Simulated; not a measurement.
**Cl2FHOTi: single points with varied inputs**

How do the results and run time of Cl2FHOTi respond when the settings are drawn wide?

Method: the settings change from run to run; program: unnamed code, Gaussian basis.

**1. The relaxed structure**

An earlier PBE0-D4 in a triple-zeta def2 set relaxation fixed the geometry.

SMILES `[OH][Ti]([F])([Cl])[Cl]`, 6 atoms, charge 0, spin multiplicity 1.

Atoms are counted from 1 here; the program's logs count them from 0.

Bond lengths: O1–Ti2 1.751 Å, O1–H6 0.958 Å, Ti2–F3 1.740 Å, Ti2–Cl4 2.186 Å, Ti2–Cl5 2.186 Å. Angles: Ti2–O1–H6 144.0°, O1–Ti2–F3 109.1°, O1–Ti2–Cl4 109.6°, O1–Ti2–Cl5 109.6°, F3–Ti2–Cl4 109.2°, F3–Ti2–Cl5 109.2°, Cl4–Ti2–Cl5 110.2°.

**2. B97/6-31G***

Set apart from the defaults: atoms shaken by 0.08 Å, a grid of angular degree 47.

Contents of in.yaml:

```yaml
crystal:
  periodic: [false, false, false]
  atoms:
    - {symbol: O, position_ang: [-0.201831, 0.099081, 1.493889]}
    - {symbol: Ti, position_ang: [-0.034226, -0.181269, -0.334572]}
    - {symbol: F, position_ang: [-0.855531, 1.097125, -1.120844]}
    - {symbol: Cl, position_ang: [-0.530886, -1.920920, -1.136670]}
    - {symbol: Cl, position_ang: [2.026620, 0.360211, -1.034500]}
    - {symbol: H, position_ang: [-0.655743, 0.609473, 2.119895]}
basis:
  gaussian: {orbitals: "6-31G*", final_grid: {core_spheres: 20, valence_spheres: 16, degree: 47}}
hamiltonian: {xc: {name: B97}}
```

The run is started by

```console
dft run in.yaml --threads 4 --pin off --events-out ev --progress --plain --max-ram 10444MiB
```

The log of the run:

```text
Functional definition: B97
  name "B97"
  cite "Becke, J. Chem. Phys. 107, 8554 (1997) doi:10.1063/1.475007"
  parameter cx = 0.1943
  parameter cx0 = 0.8094
  parameter cx1 = 0.5073
  parameter cx2 = 0.7481
  parameter css0 = 0.1737
  parameter css1 = 2.3487
  parameter css2 = -2.4868
  parameter cos0 = 0.9454
  parameter cos1 = 0.7471
  parameter cos2 = -4.5961
  exchange = spin_sum(e_x_unif_s*poly(b97_u_x, cx0, cx1, cx2)) + cx*exact_x
  correlation = spin_sum(e_c_pw_same_spin*poly(b97_u_same, css0, css1, css2))
      + integral(e_c_pw_opposite_spin*poly(b97_u_opposite, cos0, cos1, cos2))
981 factors; integrals over basis functions are off by at most 1.1e-3 eV
mean field evaluation 1: about -52927.0653 eV, gradient 7.2e1 eV
mean field evaluation 2: about -52590.0207 eV, gradient 4.4e2 eV
mean field evaluation 4: about -52936.1459 eV, gradient 1.7e1 eV
mean field evaluation 8: about -52936.7772 eV, gradient 1.1e0 eV
mean field evaluation 16: about -52936.8476 eV, gradient 8.6e-4 eV
mean field -52936.84756901 eV, -1945.3932662771 hartree, gradient 3.9e-5 eV, S^2 0.000000; 0 other end points of the search recorded, 0 dependent functions left out
reference -52936.84761872 eV, -1945.3932681040 hartree; 37, 37 occupied and 69, 69 virtual orbitals, 981 factors
Total energy: -52936.84761872 eV, -1945.3932681040 hartree
```

Wall time 1.5 s (4 threads of Intel Xeon 6975P-C, shared host); peak memory 0.27 GiB.

**3. B97M-V/def2-SVPD**

This run has coordinates scaled by 1.12, relativity set to none.

Contents of in.yaml:

```yaml
crystal:
  periodic: [false, false, false]
  atoms:
    - {symbol: O, position_ang: [-0.167640, 0.034743, 1.523876]}
    - {symbol: Ti, position_ang: [0.084783, -0.055123, -0.418989]}
    - {symbol: F, position_ang: [-1.068274, 1.263664, -1.273149]}
    - {symbol: Cl, position_ang: [-0.515075, -2.288018, -1.222957]}
    - {symbol: Cl, position_ang: [2.418247, 0.440214, -0.968204]}
    - {symbol: H, position_ang: [-0.705002, 0.532839, 2.307791]}
basis:
  gaussian: {orbitals: def2-SVPD}
hamiltonian: {xc: {name: B97M-V}, pseudopotentials: {relativity: none}}
output: {forces: true}
```

The command is unchanged.

The log of the run, shortened:

```text
Functional definition: B97M-V
  name "B97M-V"
  cite "Mardirossian & Head-Gordon, J. Chem. Phys. 142, 074111 (2015) doi:10.1063/1.4907719"
  cite "Becke, J. Chem. Phys. 107, 8554 (1997) doi:10.1063/1.475007"
  cite "Vydrov & Van Voorhis, J. Chem. Phys. 133, 244103 (2010) doi:10.1063/1.3521275"
  # Of w^i u^j: cxij and so on, Table III.
[...]
  gx(w, u) = cx00 + cx01*u + cx02*u^2 + (cx10 + cx11*u)*w
  gss(w, u) = css00 + css02*u^2 + css10*w + (css32*w^3 + css42*w^4)*u^2
  gos(w, u) = cos00 + cos01*u + cos03*u^3 + cos10*w + cos32*w^3*u^2
[...]
      + integral(e_c_pw_mod_opposite_spin*gos(b97_w_opposite, b97_u_opposite)) + vv10(b, c)
1362 factors; their error is unknown
[...]
mean field -52918.60822398 eV, -1944.7229827103 hartree, gradient 1.4e-5 eV, S^2 0.000000; 0 other end points of the search recorded, 0 dependent functions left out
[...]
reference -52918.60830835 eV, -1944.7229858110 hartree; 37, 37 occupied and 105, 105 virtual orbitals, 1362 factors
Total energy: -52918.60830835 eV, -1944.7229858110 hartree
Atom 0 at    -0.167640     0.034743     1.523876 Å, force    -1.289597     1.455136    -0.959729 eV/Å
Atom 1 at     0.084783    -0.055123    -0.418989 Å, force    -1.231860     1.222244     1.058736 eV/Å
Atom 2 at    -1.068274     1.263664    -1.273149 Å, force     2.367821    -2.704457     1.713206 eV/Å
Atom 3 at    -0.515075    -2.288018    -1.222957 Å, force     0.652296     2.365957     0.857977 eV/Å
Atom 4 at     2.418247     0.440214    -0.968204 Å, force    -2.474322    -0.542005     0.586776 eV/Å
Atom 5 at    -0.705002     0.532839     2.307791 Å, force     1.975661    -1.796875    -3.256966 eV/Å
Dipole moment:    -0.186696     0.147064     0.555097 e Å
```

It took 3.7 s on 4 threads of Intel Xeon 6975P-C, shared host; peak memory 0.33 GiB.

Largest force 4.212 eV/Å, dipole 2.90 D.

**4. RPBE/STO-3G**

Set apart from the defaults: multiplicity 3, D3(BJ) dispersion, relativity set to none.

Contents of in.yaml:

```yaml
crystal:
  periodic: [false, false, false]
  atoms:
    - {symbol: O, position_ang: [-0.149679, 0.031021, 1.360604]}
    - {symbol: Ti, position_ang: [0.075699, -0.049217, -0.374098]}
    - {symbol: F, position_ang: [-0.953816, 1.128271, -1.136740]}
    - {symbol: Cl, position_ang: [-0.459888, -2.042873, -1.091926]}
    - {symbol: Cl, position_ang: [2.159149, 0.393048, -0.864468]}
    - {symbol: H, position_ang: [-0.629466, 0.475749, 2.060528]}
basis:
  gaussian: {orbitals: STO-3G}
magnetization: {spin_polarized: true, initial_magnetization: 2}
hamiltonian: {xc: {name: RPBE}, dispersion: d3bj, pseudopotentials: {relativity: none}}
```

The command is unchanged.

The log of the run, shortened:

```text
Functional definition: RPBE
  name "RPBE"
  cite "Hammer, Hansen & Nørskov, Phys. Rev. B 59, 7413 (1999) doi:10.1103/PhysRevB.59.7413"
  cite "Perdew, Burke & Ernzerhof, Phys. Rev. Lett. 77, 3865 (1996) doi:10.1103/PhysRevLett.77.3865"
[...]
597 factors; integrals over basis functions are off by at most 1.2e-4 eV
[...]
mean field -52362.26097825 eV, -1924.2775985354 hartree, gradient 1.6e-6 eV, S^2 2.002026; 10 other end points of the search recorded, 0 dependent functions left out
reference -52362.26100081 eV, -1924.2775993647 hartree; 38, 36 occupied and 9, 11 virtual orbitals, 597 factors
Total energy: -52363.54974469 eV, -1924.3249598287 hartree
```

Run time: 3.6 s. Hardware: 4 threads of Intel Xeon 6975P-C, shared host.

⟨S²⟩ 2.002.

**5. HSE06/STO-3G**

Set apart from the defaults: unrestricted orbitals.

in.yaml: that of step 4 with these lines changed.

```diff
@@ -11,3 +11,4 @@
   gaussian: {orbitals: STO-3G}
-magnetization: {spin_polarized: true, initial_magnetization: 2}
-hamiltonian: {xc: {name: RPBE}, dispersion: d3bj, pseudopotentials: {relativity: none}}
+magnetization: {spin_polarized: true, initial_magnetization: 0}
+hamiltonian: {xc: {name: HSE06}}
+output: {forces: true}
```

Launched as before.

The log of the run, shortened:

```text
Functional definition: HSE06
  name "HSE06"
  cite "Heyd, Scuseria & Ernzerhof, J. Chem. Phys. 118, 8207 (2003) doi:10.1063/1.1564060"
  cite "Krukau, Vydrov, Izmaylov & Scuseria, J. Chem. Phys. 125, 224106 (2006) doi:10.1063/1.2404663"
  cite "Heyd & Scuseria, J. Chem. Phys. 120, 7274 (2004) doi:10.1063/1.1668634"
  cite "Ernzerhof & Perdew, J. Chem. Phys. 109, 3313 (1998) doi:10.1063/1.476928"
  cite "Perdew, Burke & Ernzerhof, Phys. Rev. Lett. 77, 3865 (1996) doi:10.1103/PhysRevLett.77.3865"
  parent pbe
[...]
  # The whole range is PBE's own exchange, as in plane waves. The composition of these papers is wPBEh.
[...]
597 factors; integrals over basis functions are off by at most 1.2e-4 eV
81 factors; integrals over basis functions are off by at most 1.9e-7 eV
[...]
mean field -52356.57519278 eV, -1924.0686497732 hartree, gradient 3.3e-5 eV, S^2 0.000000; 0 other end points of the search recorded, 0 dependent functions left out
[...]
reference -52356.57521514 eV, -1924.0686505950 hartree; 37, 37 occupied and 10, 10 virtual orbitals, 597 factors
Total energy: -52356.57521514 eV, -1924.0686505950 hartree
Atom 0 at    -0.149679     0.031021     1.360604 Å, force     1.407232    -1.152265    -3.723624 eV/Å
Atom 1 at     0.075699    -0.049217    -0.374098 Å, force    -1.414468     1.448885     0.763112 eV/Å
Atom 2 at    -0.953816     1.128271    -1.136740 Å, force     1.411002    -1.605670     0.958005 eV/Å
Atom 3 at    -0.459888    -2.042873    -1.091926 Å, force    -0.057367     0.121507     0.015955 eV/Å
Atom 4 at     2.159149     0.393048    -0.864468 Å, force    -0.118435     0.065063     0.011156 eV/Å
Atom 5 at    -0.629466     0.475749     2.060528 Å, force    -1.227965     1.122479     1.975396 eV/Å
Dipole moment:    -0.495061     0.478224     0.560912 e Å
```

Wall time 0.85 s (4 threads of Intel Xeon 6975P-C, shared host).

Largest force 4.144 eV/Å, dipole 4.26 D, ⟨S²⟩ 0.000.

**6. B97/6-31G***

This run has coordinates scaled by 1.12, finite nuclei, relativity set to none, the search for lower states set to full.

Contents of in.yaml:

```yaml
crystal:
  periodic: [false, false, false]
  atoms:
    - {symbol: O, position_ang: [-0.167640, 0.034743, 1.523876]}
    - {symbol: Ti, position_ang: [0.084783, -0.055123, -0.418989]}
    - {symbol: F, position_ang: [-1.068274, 1.263664, -1.273149]}
    - {symbol: Cl, position_ang: [-0.515075, -2.288018, -1.222957]}
    - {symbol: Cl, position_ang: [2.418247, 0.440214, -0.968204]}
    - {symbol: H, position_ang: [-0.705002, 0.532839, 2.307791]}
basis:
  gaussian: {orbitals: "6-31G*", nuclear_model: gaussian}
hamiltonian: {xc: {name: B97}, pseudopotentials: {relativity: none}}
scf: {lower_state_search: full}
```

Launched as before.

The log of the run, shortened:

```text
Functional definition: B97
  name "B97"
  cite "Becke, J. Chem. Phys. 107, 8554 (1997) doi:10.1063/1.475007"
[...]
      + integral(e_c_pw_opposite_spin*poly(b97_u_opposite, cos0, cos1, cos2))
979 factors; integrals over basis functions are off by at most 9.1e-4 eV
[...]
mean field -52935.51254615 eV, -1945.3442050920 hartree, gradient 1.5e-5 eV, S^2 0.000000; 3 other end points of the search recorded, 0 dependent functions left out
reference -52935.51259514 eV, -1945.3442068922 hartree; 37, 37 occupied and 69, 69 virtual orbitals, 979 factors
Total energy: -52935.51259514 eV, -1945.3442068922 hartree
```

It took 5.5 s on 4 threads of Intel Xeon 6975P-C, shared host; peak memory 0.37 GiB.

**7. PBE/aug-cc-pVDZ**

Set apart from the defaults: D3(BJ) dispersion, high accuracy.

Contents of in.yaml:

```yaml
crystal:
  periodic: [false, false, false]
  atoms:
    - {symbol: O, position_ang: [-0.149679, 0.031021, 1.360604]}
    - {symbol: Ti, position_ang: [0.075699, -0.049217, -0.374098]}
    - {symbol: F, position_ang: [-0.953816, 1.128271, -1.136740]}
    - {symbol: Cl, position_ang: [-0.459888, -2.042873, -1.091926]}
    - {symbol: Cl, position_ang: [2.159149, 0.393048, -0.864468]}
    - {symbol: H, position_ang: [-0.629466, 0.475749, 2.060528]}
basis:
  gaussian: {orbitals: aug-cc-pVDZ}
hamiltonian: {xc: {name: PBE}, dispersion: d3bj}
accuracy: high
output: {forces: true}
```

The command is unchanged.

The log of the run, shortened:

```text
Functional definition: PBE
  name "PBE"
  cite "Perdew, Burke & Ernzerhof, Phys. Rev. Lett. 77, 3865 (1996) doi:10.1103/PhysRevLett.77.3865"
  parent pbe
[...]
3371 factors; integrals over basis functions are off by at most 3.4e-9 eV
[...]
mean field -52929.36221381 eV, -1945.1181845472 hartree, gradient 1.3e-8 eV, S^2 0.000000; 0 other end points of the search recorded, 0 dependent functions left out
[...]
reference -52929.36222626 eV, -1945.1181850046 hartree; 37, 37 occupied and 131, 131 virtual orbitals, 3371 factors
Total energy: -52929.52010121 eV, -1945.1239868023 hartree
Atom 0 at    -0.149679     0.031021     1.360604 Å, force     0.268517    -0.311710     0.293104 eV/Å
Atom 1 at     0.075699    -0.049217    -0.374098 Å, force     0.277514    -0.279069    -0.204907 eV/Å
Atom 2 at    -0.953816     1.128271    -1.136740 Å, force    -0.477450     0.546922    -0.362766 eV/Å
Atom 3 at    -0.459888    -2.042873    -1.091926 Å, force    -0.090163    -0.351071    -0.117263 eV/Å
Atom 4 at     2.159149     0.393048    -0.864468 Å, force     0.365614     0.072966    -0.077510 eV/Å
Atom 5 at    -0.629466     0.475749     2.060528 Å, force    -0.344031     0.321962     0.469341 eV/Å
Dipole moment:    -0.211092     0.181185     0.472016 e Å
```

It took 9 s on 4 threads of Intel Xeon 6975P-C, shared host; peak memory 0.79 GiB.

Largest force 0.812 eV/Å, dipole 2.63 D.

**8. r2SCAN/6-31G**

This run has D4 dispersion, high accuracy.

in.yaml: that of step 7 with these lines changed.

```diff
@@ -10,5 +10,4 @@
 basis:
-  gaussian: {orbitals: aug-cc-pVDZ}
-hamiltonian: {xc: {name: PBE}, dispersion: d3bj}
+  gaussian: {orbitals: 6-31G}
+hamiltonian: {xc: {name: r2SCAN}, dispersion: d4}
 accuracy: high
-output: {forces: true}
```

Same command.

The log of the run:

```text
Functional definition: r2SCAN
  name "r2SCAN"
  cite "Furness, Kaplan, Ning, Perdew & Sun, J. Phys. Chem. Lett. 11, 8208 (2020) doi:10.1021/acs.jpclett.0c02405"
  cite "Furness, Kaplan, Ning, Perdew & Sun, J. Phys. Chem. Lett. 11, 9248 (2020) doi:10.1021/acs.jpclett.0c03077"
  parent r2scan
  parameter k0 = 0.174
  parameter k1 = 0.065
  parameter a1 = 4.9479
  exchange = r2scan_x(k0 = k0, k1 = k1, a1 = a1)
  correlation = r2scan_c
1742 factors; integrals over basis functions are off by at most 3.5e-9 eV
mean field evaluation 1: about -52930.1522 eV, gradient 7.1e1 eV
mean field evaluation 2: about -52505.1403 eV, gradient 4.8e2 eV
mean field evaluation 4: about -52936.9831 eV, gradient 4.1e1 eV
mean field evaluation 8: about -52939.8686 eV, gradient 7.9e-1 eV
mean field evaluation 16: about -52939.8626 eV, gradient 6.6e-4 eV
mean field -52939.86261560 eV, -1945.5040671956 hartree, gradient 9.7e-9 eV, S^2 0.000000; 0 other end points of the search recorded, 0 dependent functions left out
reference -52939.86261738 eV, -1945.5040672609 hartree; 37, 37 occupied and 38, 38 virtual orbitals, 1742 factors
Total energy: -52939.90346511 eV, -1945.5055683875 hartree
```

It took 3.1 s on 4 threads of Intel Xeon 6975P-C, shared host; peak memory 0.33 GiB.

**9. BLYP/STO-3G**

Set apart from the defaults: charge +1, multiplicity 2, atoms shaken by 0.08 Å, D3(BJ) with three-body dispersion.

Contents of in.yaml:

```yaml
crystal:
  periodic: [false, false, false]
  atoms:
    - {symbol: O, position_ang: [-0.092960, 0.014528, 1.312463]}
    - {symbol: Ti, position_ang: [0.237629, -0.127283, -0.457156]}
    - {symbol: F, position_ang: [-0.966701, 1.161417, -1.092865]}
    - {symbol: Cl, position_ang: [-0.390048, -2.126899, -1.109975]}
    - {symbol: Cl, position_ang: [2.153769, 0.466743, -0.716471]}
    - {symbol: H, position_ang: [-0.718538, 0.460684, 2.086553]}
basis:
  gaussian: {orbitals: STO-3G}
total_charge: 1
magnetization: {spin_polarized: true, initial_magnetization: 1}
hamiltonian: {xc: {name: BLYP}, dispersion: d3bjatm}
```

Same command.

The log of the run, shortened:

```text
Functional definition: BLYP
  name "BLYP"
  cite "Becke, Phys. Rev. A 38, 3098 (1988) doi:10.1103/PhysRevA.38.3098"
  cite "Lee, Yang & Parr, Phys. Rev. B 37, 785 (1988) doi:10.1103/PhysRevB.37.785"
[...]
597 factors; integrals over basis functions are off by at most 1.1e-4 eV
[...]
mean field -52358.86057326 eV, -1924.1526359570 hartree, gradient 9.5e-6 eV, S^2 0.755574; 8 other end points of the search recorded, 0 dependent functions left out
reference -52358.86083159 eV, -1924.1526454505 hartree; 37, 36 occupied and 10, 11 virtual orbitals, 597 factors
Total energy: -52359.22815733 eV, -1924.1661444223 hartree
```

Run time: 2.2 s. Hardware: 4 threads of Intel Xeon 6975P-C, shared host.

⟨S²⟩ 0.756.

**10. CAM-B3LYP/def2-TZVPP**

This run has charge -1, multiplicity 2, D4 dispersion.

Contents of in.yaml:

```yaml
crystal:
  periodic: [false, false, false]
  atoms:
    - {symbol: O, position_ang: [-0.149679, 0.031021, 1.360604]}
    - {symbol: Ti, position_ang: [0.075699, -0.049217, -0.374098]}
    - {symbol: F, position_ang: [-0.953816, 1.128271, -1.136740]}
    - {symbol: Cl, position_ang: [-0.459888, -2.042873, -1.091926]}
    - {symbol: Cl, position_ang: [2.159149, 0.393048, -0.864468]}
    - {symbol: H, position_ang: [-0.629466, 0.475749, 2.060528]}
basis:
  gaussian: {orbitals: def2-TZVPP}
total_charge: -1
magnetization: {spin_polarized: true, initial_magnetization: 1}
hamiltonian: {xc: {name: CAM-B3LYP}, dispersion: d4}
output: {forces: true}
```

Same command.

The log of the run, shortened:

```text
Functional definition: CAM-B3LYP
  name "CAM-B3LYP"
  cite "Yanai, Tew & Handy, Chem. Phys. Lett. 393, 51 (2004) doi:10.1016/j.cplett.2004.06.011"
  cite "Iikura, Tsuneda, Yanai & Hirao, J. Chem. Phys. 115, 3540 (2001) doi:10.1063/1.1383587"
  cite "Becke, Phys. Rev. A 38, 3098 (1988) doi:10.1103/PhysRevA.38.3098"
  cite "Lee, Yang & Parr, Phys. Rev. B 37, 785 (1988) doi:10.1103/PhysRevB.37.785"
  cite "Vosko, Wilk & Nusair, Can. J. Phys. 58, 1200 (1980) doi:10.1139/p80-159"
[...]
  # Exact exchange under (alpha + beta erf(omega r))/r, Becke's under what is left of 1/r.
[...]
1487 factors; their error is unknown
246 factors; integrals over basis functions are off by at most 1.5e-5 eV
[...]
mean field -52953.05874706 eV, -1945.9890160820 hartree, gradient 5.4e-6 eV, S^2 0.751853; 6 other end points of the search recorded, 0 dependent functions left out
[...]
reference -52953.05887807 eV, -1945.9890208966 hartree; 38, 37 occupied and 186, 187 virtual orbitals, 1487 factors
Total energy: -52953.23107167 eV, -1945.9953488947 hartree
Atom 0 at    -0.149679     0.031021     1.360604 Å, force    -0.279409    -0.026742     3.479992 eV/Å
Atom 1 at     0.075699    -0.049217    -0.374098 Å, force    -0.090582     0.103543    -0.052608 eV/Å
Atom 2 at    -0.953816     1.128271    -1.136740 Å, force    -1.567681     1.841570    -1.656724 eV/Å
Atom 3 at    -0.459888    -2.042873    -1.091926 Å, force    -0.602153    -2.281710    -0.858683 eV/Å
Atom 4 at     2.159149     0.393048    -0.864468 Å, force     2.385821     0.499247    -0.601075 eV/Å
Atom 5 at    -0.629466     0.475749     2.060528 Å, force     0.154004    -0.135907    -0.310902 eV/Å
Dipole moment:    -0.247934     0.226461     0.414465 e Å
```

Wall time 20 s (4 threads of Intel Xeon 6975P-C, shared host); peak memory 1.5 GiB.

Largest force 3.491 eV/Å, ⟨S²⟩ 0.752.

**11. All runs side by side**

```
               level  charge  multiplicity  geometry  functions  energy (eV)    time
          B97/6-31G*       0             1    shaken        106   -52936.848   1.5 s
    B97M-V/def2-SVPD       0             1    scaled        142   -52918.608   3.7 s
         RPBE/STO-3G       0             3   relaxed         47   -52363.550   3.6 s
        HSE06/STO-3G       0             1   relaxed         47   -52356.575  0.85 s
          B97/6-31G*       0             1    scaled        106   -52935.513   5.5 s
     PBE/aug-cc-pVDZ       0             1   relaxed        168   -52929.520     9 s
        r2SCAN/6-31G       0             1   relaxed         75   -52939.903   3.1 s
         BLYP/STO-3G       1             2    shaken         47   -52359.228   2.2 s
CAM-B3LYP/def2-TZVPP      -1             2   relaxed        224   -52953.231    20 s
```

**12. What came out**

```
                                         quantity                       value
                                             runs                           9
                                         quickest        HSE06/STO-3G, 0.85 s
                                          slowest  CAM-B3LYP/def2-TZVPP, 20 s
spread of total energies, same state and geometry                    583.3 eV
                  dipole, same state and geometry              2.63 to 4.26 D
```

What this shows: Run time spans a factor of 24, from HSE06/STO-3G to CAM-B3LYP/def2-TZVPP. The jobs differ in tasks and options as well as level. The totals spread over 583 eV; they can't be compared across methods or bases. At the PBE0-D4/def2-TZVP geometry and in the same state, runs without warnings or point charges leave forces up to 4.14 eV/Å (HSE06/STO-3G), against 4.2 eV/Å where the atoms were moved.
